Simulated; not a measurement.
# HfSnO4: properties of a relaxed candidate, part 2 of 3

This session takes a relaxed cell of HfSnO4 and sets out to compute bands, density of states and charges, tighten the relaxation, compute its phonons and see how the gap depends on the functional.

DFT PBE, scalar-relativistic, plane waves, PAW. Earlier steps stand in the parts before.

### 3 Tight relaxation for the response runs, on the response runs' mesh and smearing

input.yaml reads:

```yaml
crystal:
  lattice:
    - [3.5563096688, 0.0004014604, 0.0002629255]
    - [0.0214699667, 3.7459891774, 0.0018371264]
    - [0.269417018, 0.9989206882, 5.4695471961]
  atoms:
    - { symbol: Hf, position: [0.5106494689, 0.4349299168, 0.4871191931] }
    - { symbol: Sn, position: [0.9712316672, 0.0661801491, 0.0113694525] }
    - { symbol: O, position: [0.5289761359, 0.9850939712, 0.3274204397] }
    - { symbol: O, position: [0.0075306275, 0.5168325595, 0.1786149999] }
    - { symbol: O, position: [0.9956246795, 0.4730041895, 0.6617341087] }
    - { symbol: O, position: [0.4859874209, 0.023959214, 0.833741806] }
basis:
  ecutwfc: 420
kpoints:
  mp_grid: { grid: [8, 8, 6] }
hamiltonian:
  xc: pbe
scf:
  occupations: { method: fixed }
output:
  forces: true
  stress: true
  eigenvalues: true
relax:
  adjacent_minimum: "off"
  f_tol: 0.001
  max_steps: 60
  cell: { stress_tol: 0.01 }
```

Launch:

```console
$ dft run input.yaml --threads 1 --pin off --max-ram 2560MiB --backend cpu --events-out ev --progress --plain --runs-dir out
```

Log:

```text
Warning: RAYON_NUM_THREADS=1 ignored (pool sized by the plan → 1); use --threads N
Engine: dft, x86_64-unknown-linux-gnu
Pseudopotentials: kind: paw
Pseudopotential: Hf, paw, valence charge 26, recommended cutoff 420 eV (normal), Hf.paw
Pseudopotential: Sn, paw, valence charge 14, recommended cutoff 420 eV (normal), Sn.paw
Pseudopotential: O, paw, valence charge 6, recommended cutoff 420 eV (normal), O.paw
Functional definition: PBE
  parameter kappa = 0.804
  parameter beta = 0.06672455060314922
  exchange = pbe_x(kappa = kappa, mu = beta*pi^2/3)
  correlation = pbe_c(beta = beta)
Crystal: 6 atoms, lattice volume = 72.858 Å³
Basis set: ecut = 420 eV, 1435 PW (Γ), exchange–correlation on 48×54×80 points (8 copies of the dense FFT grid, shifted against one another)
Bands: 39, of which v1, the nominal top of the filled ones, is band 32 counted from 1 (31 counted from 0)
Symmetry: 1 space group operations
Space group: P1 (ITA 1), of the structure as read, at distance tolerance 4.2e-5 Å
k-points: 196 of 384 (time reversal used)
Non-local potential: Hf, projectors of the file, l = 0: 3, l = 1: 2, l = 2: 2, l = 3: 3
Non-local potential: Sn, projectors of the file, l = 0: 2, l = 1: 2, l = 2: 2, l = 3: 2
Non-local potential: O, projectors of the file, l = 0: 2, l = 1: 2, l = 2: 1
PAW form: soft (Blöchl's): semilocal exchange-correlation on the pseudo side does not see the compensation charge
PAW one-centre angular grid: Hf, 590 points (default); XC on 64 Gauss nodes
PAW one-centre angular grid: Sn, 590 points (default); XC on 64 Gauss nodes
PAW one-centre angular grid: O, 110 points (default); XC on 64 Gauss nodes
Initial density: superposition of atomic densities (neutral atoms: chi_scale 0, normalization atom), corrected by the library's trained network
Initial wavefunctions: pseudopotential atomic-orbital guess
Functional: x = pbe(κ = 0.804, μ = 0.2195149727645171), c = pbe(β = 0.06672455060314922)
SCF iter   1: F=—  HF=-24020.106928 eV  |F-HF|=—  |Δ(HF+E_count)|=         —  Δρ=3.40e-3  dr2=4.28e-3  ethr=1.77e-3  ⟨swp⟩=4.8  Hψ=24711  notcnv=0  defer=895
preconditioner: auto → Resta (q_TF=auto, 2.670 Å⁻¹)  ε∞=4.5  [insulator: Δε(μ)=2.028 eV  Ē_g=18.306 eV  n_scr=26 (ndim 8)  ℏωp=34.3 eV  f_vac=0.053  ε∞_Penn≈4.5]
SCF iter   2: F=—  HF=-24020.107089 eV  |F-HF|=—  |Δ(HF+E_count)|=   1.60e-4  Δρ=1.85e-3  dr2=1.02e-3  ethr=6.68e-6  ⟨swp⟩=2.0  Hψ=14111  notcnv=0  defer=980
SCF iter   3: F=—  HF=-24020.107347 eV  |F-HF|=—  |Δ(HF+E_count)|=   2.59e-4  Δρ=7.59e-4  dr2=2.96e-4  ethr=1.59e-6  ⟨swp⟩=2.0  Hψ=10718  notcnv=0  defer=980
SCF iter   4: F=—  HF=-24020.107406 eV  |F-HF|=—  |Δ(HF+E_count)|=   5.91e-5  Δρ=1.53e-4  dr2=1.53e-5  ethr=4.63e-7  ⟨swp⟩=2.0  Hψ=10395  notcnv=0  defer=980
SCF iter   5: F=—  HF=-24020.107423 eV  |F-HF|=—  |Δ(HF+E_count)|=   1.66e-5  Δρ=1.13e-4  dr2=8.28e-6  ethr=2.39e-8  ⟨swp⟩=2.0  Hψ=13509  notcnv=0  defer=407
SCF iter   6: F=—  HF=-24020.107423 eV  |F-HF|=—  |Δ(HF+E_count)|=   3.59e-7  Δρ=3.01e-5  dr2=6.80e-7  ethr=1.29e-8  ⟨swp⟩=2.0  Hψ=11590  notcnv=0  defer=407
SCF iter   7: F=—  HF=-24020.107423 eV  |F-HF|=—  |Δ(HF+E_count)|=   2.11e-7  Δρ=1.18e-5  dr2=1.03e-7  ethr=1.06e-9  ⟨swp⟩=2.0  Hψ=10967  notcnv=0  defer=407
SCF iter   8: F=-24020.107423 eV  HF=-24020.107423 eV  |F-HF|=1.07e-8  |Δ(HF+E_count)|=   3.42e-8  Δρ=6.69e-6  dr2=3.56e-8  ethr=1.56e-10  ⟨swp⟩=11.4  Hψ=37702  notcnv=0
SCF 1 converged in 8 iterations: F = -24020.107423 eV  dr2 = 3.56e-8
relax step   1: F+E_penalty+E_count = -24020.10742287 eV  Δ(F+E_penalty+E_count) = +0.000e0 eV  max|allowed force component| = 6.874e-3 eV/Å  Δτ_max = 0.0000 Å  P = -0.007 GPa  Ω = 72.858 Å³  (8 SCF iters, dr2 threshold 1.00e-7 eV, accepted)
Crystal: 6 atoms, lattice volume = 72.865 Å³
Basis set: ecut = 420 eV, 1433 PW (Γ), exchange–correlation on 48×54×80 points (8 copies of the dense FFT grid, shifted against one another)
Initial density: handed on by an earlier stage of this run
Initial wavefunctions: those handed on with the density
iter 1 solved again at ethr=6.37e-8 eV; its pass at ethr=3.10e-3 eV (dr2=4.07e-5 eV) is discarded
SCF iter   1: F=—  HF=-24020.107400 eV  |F-HF|=—  |Δ(HF+E_count)|=         —  Δρ=3.29e-4  dr2=3.95e-5  ethr=6.37e-8  ⟨swp⟩=2.0  Hψ=25448  notcnv=0  defer=410
preconditioner: auto → Resta (q_TF=auto, 2.670 Å⁻¹)  ε∞=4.5  [insulator: Δε(μ)=2.024 eV  Ē_g=18.299 eV  n_scr=26 (ndim 8)  ℏωp=34.3 eV  f_vac=0.054  ε∞_Penn≈4.5]
SCF iter   2: F=—  HF=-24020.107399 eV  |F-HF|=—  |Δ(HF+E_count)|=   5.99e-7  Δρ=1.55e-4  dr2=6.93e-6  ethr=6.18e-8  ⟨swp⟩=3.0  Hψ=13399  notcnv=0  defer=406
SCF iter   3: F=—  HF=-24020.107398 eV  |F-HF|=—  |Δ(HF+E_count)|=   6.57e-7  Δρ=5.13e-5  dr2=1.24e-6  ethr=1.08e-8  ⟨swp⟩=2.0  Hψ=13314  notcnv=0  defer=406
SCF iter   4: F=—  HF=-24020.107398 eV  |F-HF|=—  |Δ(HF+E_count)|=   1.57e-7  Δρ=1.81e-5  dr2=1.31e-7  ethr=1.94e-9  ⟨swp⟩=2.0  Hψ=11000  notcnv=0  defer=406
SCF iter   5: F=—  HF=-24020.107398 eV  |F-HF|=—  |Δ(HF+E_count)|=   8.12e-9  Δρ=4.40e-6  dr2=1.28e-8  ethr=2.04e-10  ⟨swp⟩=2.0  Hψ=9589  notcnv=0  defer=406
SCF iter   6: F=-24020.107398 eV  HF=-24020.107398 eV  |F-HF|=1.34e-9  |Δ(HF+E_count)|=  3.42e-10  Δρ=1.96e-6  dr2=2.67e-9  ethr=1.09e-11  ⟨swp⟩=9.1  Hψ=39061  notcnv=0
SCF 2 converged in 6 iterations: F = -24020.107398 eV  dr2 = 2.67e-9
relax step   2: F+E_penalty+E_count = -24020.10739811 eV  Δ(F+E_penalty+E_count) = +2.476e-5 eV  max|allowed force component| = 1.055e-2 eV/Å  Δτ_max = 0.0015 Å  P = +0.000 GPa  Ω = 72.865 Å³  energy of the carried Pulay correction = -3.646e-5 eV  (6 SCF iters, dr2 threshold 6.97e-9 eV, accepted)
Crystal: 6 atoms, lattice volume = 72.870 Å³
Basis set: ecut = 420 eV, 1429 PW (Γ), exchange–correlation on 48×54×80 points (8 copies of the dense FFT grid, shifted against one another)
iter 1 solved again at ethr=2.96e-9 eV; its pass at ethr=3.10e-3 eV (dr2=1.89e-6 eV) is discarded
SCF iter   1: F=—  HF=-24020.107386 eV  |F-HF|=—  |Δ(HF+E_count)|=         —  Δρ=7.30e-5  dr2=1.81e-6  ethr=2.96e-9  ⟨swp⟩=3.0  Hψ=31433  notcnv=0  defer=406
SCF iter   2: F=—  HF=-24020.107393 eV  |F-HF|=—  |Δ(HF+E_count)|=   7.48e-6  Δρ=3.64e-5  dr2=3.85e-7  ethr=2.83e-9  ⟨swp⟩=2.0  Hψ=13088  notcnv=0  defer=406
SCF iter   3: F=—  HF=-24020.107393 eV  |F-HF|=—  |Δ(HF+E_count)|=   3.22e-9  Δρ=1.53e-5  dr2=1.09e-7  ethr=6.01e-10  ⟨swp⟩=2.0  Hψ=13204  notcnv=0  defer=406
SCF iter   4: F=-24020.107393 eV  HF=-24020.107393 eV  |F-HF|=1.96e-9  |Δ(HF+E_count)|=   3.07e-9  Δρ=3.97e-6  dr2=8.16e-9  ethr=1.39e-11  ⟨swp⟩=7.2  Hψ=42183  notcnv=0
SCF 3 converged in 4 iterations: F = -24020.107393 eV  dr2 = 8.16e-9
relax step   3: F+E_penalty+E_count = -24020.10739327 eV  Δ(F+E_penalty+E_count) = +4.846e-6 eV  max|allowed force component| = 5.388e-3 eV/Å  Δτ_max = 0.0004 Å  P = +0.002 GPa  Ω = 72.870 Å³  energy of the carried Pulay correction = -5.656e-5 eV  (4 SCF iters, dr2 threshold 8.90e-9 eV, accepted)
[... 11 lines left out ...]
relax step   4: F+E_penalty+E_count = -24020.10735388 eV  Δ(F+E_penalty+E_count) = +3.939e-5 eV  max|allowed force component| = 4.312e-3 eV/Å  Δτ_max = 0.0013 Å  P = -0.005 GPa  Ω = 72.880 Å³  energy of the carried Pulay correction = -1.072e-4 eV  (7 SCF iters, dr2 threshold 2.56e-9 eV, accepted)
[... 8 lines left out ...]
relax step   5: F+E_penalty+E_count = -24020.10732931 eV  Δ(F+E_penalty+E_count) = +2.457e-5 eV  max|allowed force component| = 6.985e-4 eV/Å  Δτ_max = 0.0005 Å  P = -0.005 GPa  Ω = 72.885 Å³  energy of the carried Pulay correction = -1.337e-4 eV  (5 SCF iters, dr2 threshold 1.16e-9 eV, accepted)
[... 11 lines left out ...]
relax step   6: F+E_penalty+E_count = -24020.10743834 eV  Δ(F+E_penalty+E_count) = -1.090e-4 eV  max|allowed force component| = 8.038e-4 eV/Å  Δτ_max = 0.0000 Å  P = -0.001 GPa  Ω = 72.885 Å³  stress off target by 1.72e-2 GPa  SCF on the basis re-selected at this cell (its energy is not comparable with the rows above)  (7 SCF iters)
[... 9 lines left out ...]
relax step   7: F+E_penalty+E_count = -24020.10746138 eV  Δ(F+E_penalty+E_count) = -2.304e-5 eV  max|allowed force component| = 4.594e-4 eV/Å  Δτ_max = 0.0004 Å  P = -0.003 GPa  Ω = 72.880 Å³  energy of the carried Pulay correction = +2.150e-5 eV  (6 SCF iters, dr2 threshold 7.41e-10 eV, accepted)
[... 10 lines left out ...]
relax step   8: F+E_penalty+E_count = -24020.10747627 eV  Δ(F+E_penalty+E_count) = -1.488e-5 eV  max|allowed force component| = 2.417e-4 eV/Å  Δτ_max = 0.0003 Å  P = -0.002 GPa  Ω = 72.877 Å³  energy of the carried Pulay correction = +3.590e-5 eV  (6 SCF iters, dr2 threshold 3.33e-10 eV, accepted)
iter 1 solved again at ethr=4.10e-8 eV; its pass at ethr=3.10e-3 eV (dr2=2.62e-5 eV) is discarded
SCF iter   1: F=—  HF=-24020.107427 eV  |F-HF|=—  |Δ(HF+E_count)|=         —  Δρ=4.33e-6  dr2=3.15e-9  ethr=4.10e-8  ⟨swp⟩=4.0  Hψ=46723  notcnv=0  defer=979
eigensolver tolerance schedule: the retry pair's looser diagonalisation over-reported the residual by 8332.15 of it (diagonalisation noise at 0.12 of the residual, at the tolerance the schedule requests for it); recorded, not acted on — ethr = c·dr2/N_el stays at c = 1.0e-1
preconditioner: auto → Resta (q_TF=auto, 2.670 Å⁻¹)  ε∞=4.5  [insulator: Δε(μ)=2.023 eV  Ē_g=18.304 eV  n_scr=26 (ndim 8)  ℏωp=34.2 eV  f_vac=0.054  ε∞_Penn≈4.5]
SCF iter   2: F=—  HF=-24020.107433 eV  |F-HF|=—  |Δ(HF+E_count)|=   5.26e-6  Δρ=2.39e-6  dr2=1.46e-9  ethr=4.92e-12  ⟨swp⟩=4.0  Hψ=20252  notcnv=0  defer=471
SCF iter   3: F=—  HF=-24020.107433 eV  |F-HF|=—  |Δ(HF+E_count)|=   5.71e-9  Δρ=1.49e-6  dr2=3.04e-10  ethr=2.28e-12  ⟨swp⟩=2.0  Hψ=9380  notcnv=0  defer=471
SCF iter   4: F=—  HF=-24020.107433 eV  |F-HF|=—  |Δ(HF+E_count)|=   6.24e-9  Δρ=2.87e-7  dr2=2.68e-11  ethr=1.00e-12  ⟨swp⟩=2.0  Hψ=9189  notcnv=0  defer=471
SCF iter   5: F=—  HF=-24020.107433 eV  |F-HF|=—  |Δ(HF+E_count)|=  1.16e-10  Δρ=1.36e-7  dr2=9.94e-12  ethr=1.00e-12  ⟨swp⟩=1.0  Hψ=7238  notcnv=0  defer=471
SCF iter   6: F=-24020.107433 eV  HF=-24020.107433 eV  |F-HF|=3.64e-12  |Δ(HF+E_count)|=  3.64e-12  Δρ=7.01e-8  dr2=2.28e-12  ethr=1.00e-12  ⟨swp⟩=11.4  Hψ=43462  notcnv=0
SCF 9 converged in 6 iterations: F = -24020.107433 eV  dr2 = 2.28e-12
relax step   9: F+E_penalty+E_count = -24020.10743252 eV  Δ(F+E_penalty+E_count) = +4.375e-5 eV  max|allowed force component| = 2.608e-4 eV/Å  Δτ_max = 0.0000 Å  P = -0.002 GPa  Ω = 72.877 Å³  stress off target by 5.44e-3 GPa  SCF on the basis re-selected at this cell (its energy is not comparable with the rows above)  (6 SCF iters)
basis re-selected at this cell: Δ(F+E_penalty+E_count) = +4.375e-5 eV, ΔP = -0.000 GPa vs the last step (what re-selecting the basis moved, of the pressure what is left beyond the Pulay correction that the steps carried, after the strain that the cell walked since its last selection, with what the two solves' SCF thresholds leave and, on support functions, any second-order correction that the steps lacked; it is no measure of the basis error at this ecutwfc). This SCF's stress stands 5.44e-3 GPa from its target on what of the cell is left free (relax.cell.stress_tol is 1.00e-2 GPa) and its largest allowed force component is 2.61e-4 eV/Å (relax.f_tol is 1.00e-3 eV/Å): within both
SCF converged after 6 iterations
Free energy (F): -24020.107433 eV
Harris-Foulkes:  -24020.107433 eV  (|F-HF|=3.64e-12)
Internal energy: -24020.107433 eV  (E = F + TS)
E sigma→0 (E₀):  -24020.107433 eV
Fermi energy:    11.070155 eV
--- Per-component energies (eV) ---
  E_band       = -114.780551
  E_kinetic    = 1309.864793
  E_local      = -8133.281826  (includes V_loc(G=0)·N_el)
  E_nonlocal   = -1080.390367
  E_hartree    = 3807.104085
  E_xc         = -974.433536
  E_vxc        = -735.548484  (∫ρ·V_xc dr)
  E_paw        = -11706.394378  (= ΣΔE_a)
  E_vpaw       = 910.357343  (= ΣTr[D̂ρ^β])
  E_aug_tail   = 0.009794  (compensation charges beyond the density's cutoff)
  E_ewald      = -7242.585998
  E_smearing   = -0.000000  (= −TS)
  E_closure    = 0.000000  (closes the sum)
  Σ components = -24020.107433   (vs F -24020.107433, Δ=0.00e0)
--- Forces (eV/Å), atoms counted from 1 ---
  atom   1  Hf     0.00011108     0.00000454    -0.00011065
  atom   2  Sn    -0.00001774     0.00020963     0.00011635
  atom   3  O     -0.00018704    -0.00006856    -0.00006882
  atom   4  O     -0.00001467    -0.00026069    -0.00003735
  atom   5  O      0.00002531     0.00023059    -0.00004408
  atom   6  O      0.00008216    -0.00011482     0.00014461
  max |Σ_I F_I| component: 8.94e-7 eV/Å
--- Stress (GPa, compression-positive) ---
       -0.003881      -0.001141      -0.001548
       -0.001141      -0.000683      -0.001944
       -0.001548      -0.001944      -0.001503
  P = ⅓ Tr σ = -0.0020 GPa (-0.020 kbar)
--- Band table (eV; the first three rows and the last of 196) ---
  k-point 0: bands = ["-49.0355", "-17.8811", "-17.7284", "-17.6732", "-9.3988", "-9.0086", "-8.9500", "-8.9261", "-8.7616", "-7.0920", "-5.3689", "-4.7692", "-4.5211", "1.0846", "1.0864", "1.0980", "1.1085", "1.1210", "1.1216", "1.1751", "5.6094", "6.9857", "7.3862", "7.6367", "7.9739", "8.3041", "9.8369", "10.0036", "10.0406", "10.5347", "10.7530", "10.9329", "13.0933", "16.6152", "16.9560", "18.3599", "19.8383", "19.9809", "20.2905"]
  k-point 1: bands = ["-49.0355", "-17.8818", "-17.7285", "-17.6732", "-9.4003", "-9.0093", "-8.9502", "-8.9261", "-8.7616", "-7.0049", "-5.5170", "-4.8228", "-4.4239", "1.0847", "1.0865", "1.0976", "1.1082", "1.1211", "1.1219", "1.1752", "5.8055", "6.8849", "7.2075", "7.7333", "8.2563", "8.4310", "9.5413", "9.9211", "9.9389", "10.3786", "10.7530", "10.8381", "13.4688", "16.6052", "17.0166", "18.0886", "19.6341", "19.9899", "20.4197"]
  k-point 2: bands = ["-49.0355", "-17.8832", "-17.7286", "-17.6732", "-9.4032", "-9.0109", "-8.9505", "-8.9261", "-8.7614", "-6.7677", "-5.8633", "-4.8600", "-4.3115", "1.0847", "1.0865", "1.0969", "1.1078", "1.1214", "1.1227", "1.1752", "6.3167", "6.7378", "6.9959", "7.9392", "8.4506", "8.7220", "9.1031", "9.6946", "9.7375", "9.9596", "10.7574", "10.8072", "14.1362", "16.5846", "16.9502", "17.7891", "19.3291", "20.1580", "20.2887"]
  k-point 195: bands = ["-49.0271", "-17.9728", "-17.9343", "-17.7861", "-9.2847", "-9.1652", "-8.8765", "-8.8407", "-8.8198", "-5.4698", "-5.4280", "-4.6066", "-4.5053", "1.0575", "1.0725", "1.0807", "1.0858", "1.0861", "1.1356", "1.1425", "3.7885", "5.8670", "7.0851", "7.8493", "8.1638", "8.3698", "9.4353", "9.6290", "9.7164", "10.1860", "10.5900", "10.7797", "16.6421", "16.9272", "17.6210", "17.7809", "17.9336", "19.6389", "20.7212"]
--- Relaxed structure (7 steps of the walk, 7 accepted, 2 SCFs on fresh bases) ---
  F+E_penalty+E_count = -24020.10743252 eV   max|allowed force component| = 2.608e-4 eV/Å   (the final SCF, on the basis selected at the relaxed cell)
  cell:  # Å, volume = 72.8770 Å³
    - [3.5557145448787093, 0.00040050865023489045, -1.8725570546632435e-5]
    - [0.021464762877684906, 3.748024275257561, 0.004991741317442955]
    - [0.26893789410789487, 1.0040717240231094, 5.469752331063089]
  atoms:
    - { symbol: Hf, position: [0.5105824382881969, 0.43420535736924076, 0.48695423695655365] }
    - { symbol: Sn, position: [0.9713273643508085, 0.06674466676549634, 0.011507762465336472] }
    - { symbol: O, position: [0.528946847695845, 0.9847187572091156, 0.3274364749640618] }
    - { symbol: O, position: [0.007480398250040281, 0.5169836100988315, 0.17863138691849048] }
    - { symbol: O, position: [0.9956523498222342, 0.47301438357152004, 0.6615346331634655] }
    - { symbol: O, position: [0.4860106014928743, 0.0243332250857958, 0.8339355054320915] }
```

Wall time 2.8 min (1 thread of AMD EPYC 9R45 (Zen 5), shared host); peak memory 0.69 GiB.

Step by step:

| step | energy from step 1 (eV/cell) | largest force component (eV/Å) | pressure (GPa) | volume (Å³) |
| --- | --- | --- | --- | --- |
| 1 | 0.0000 | 0.0069 | -0.01 | 72.86 |
| 2 | 0.0000 | 0.0106 | 0.00 | 72.87 |
| 3 | 0.0000 | 0.0054 | 0.00 | 72.87 |
| 4 | 0.0001 | 0.0043 | 0.00 | 72.88 |
| 5 | 0.0001 | 0.0007 | 0.00 | 72.89 |
| 6 | 0.0000 | 0.0008 | 0.00 | 72.89 |
| 7 | 0.0000 | 0.0005 | 0.00 | 72.88 |
| 8 | -0.0001 | 0.0002 | 0.00 | 72.88 |
| 9 | 0.0000 | 0.0003 | 0.00 | 72.88 |

Step 1 is the start. Steps 6, 9 each repeat the geometry before them on a plane-wave basis chosen anew, so the energy can jump there without any move.

|  | before | after | change |
| --- | --- | --- | --- |
| a (Å) | 3.556 | 3.556 | 0.0 % |
| b (Å) | 3.746 | 3.748 | +0.1 % |
| c (Å) | 5.567 | 5.568 | 0.0 % |
| α (°) | 79.62 | 79.52 | -0.1 % |
| volume (Å³/atom) | 12.14 | 12.15 | 0.0 % |
| shortest distance (Å) | 2.038 | 2.039 | 0.0 % |
| space group (0.01 Å) | P1 | P1 | same |

(Continued in part 3 of 3.)
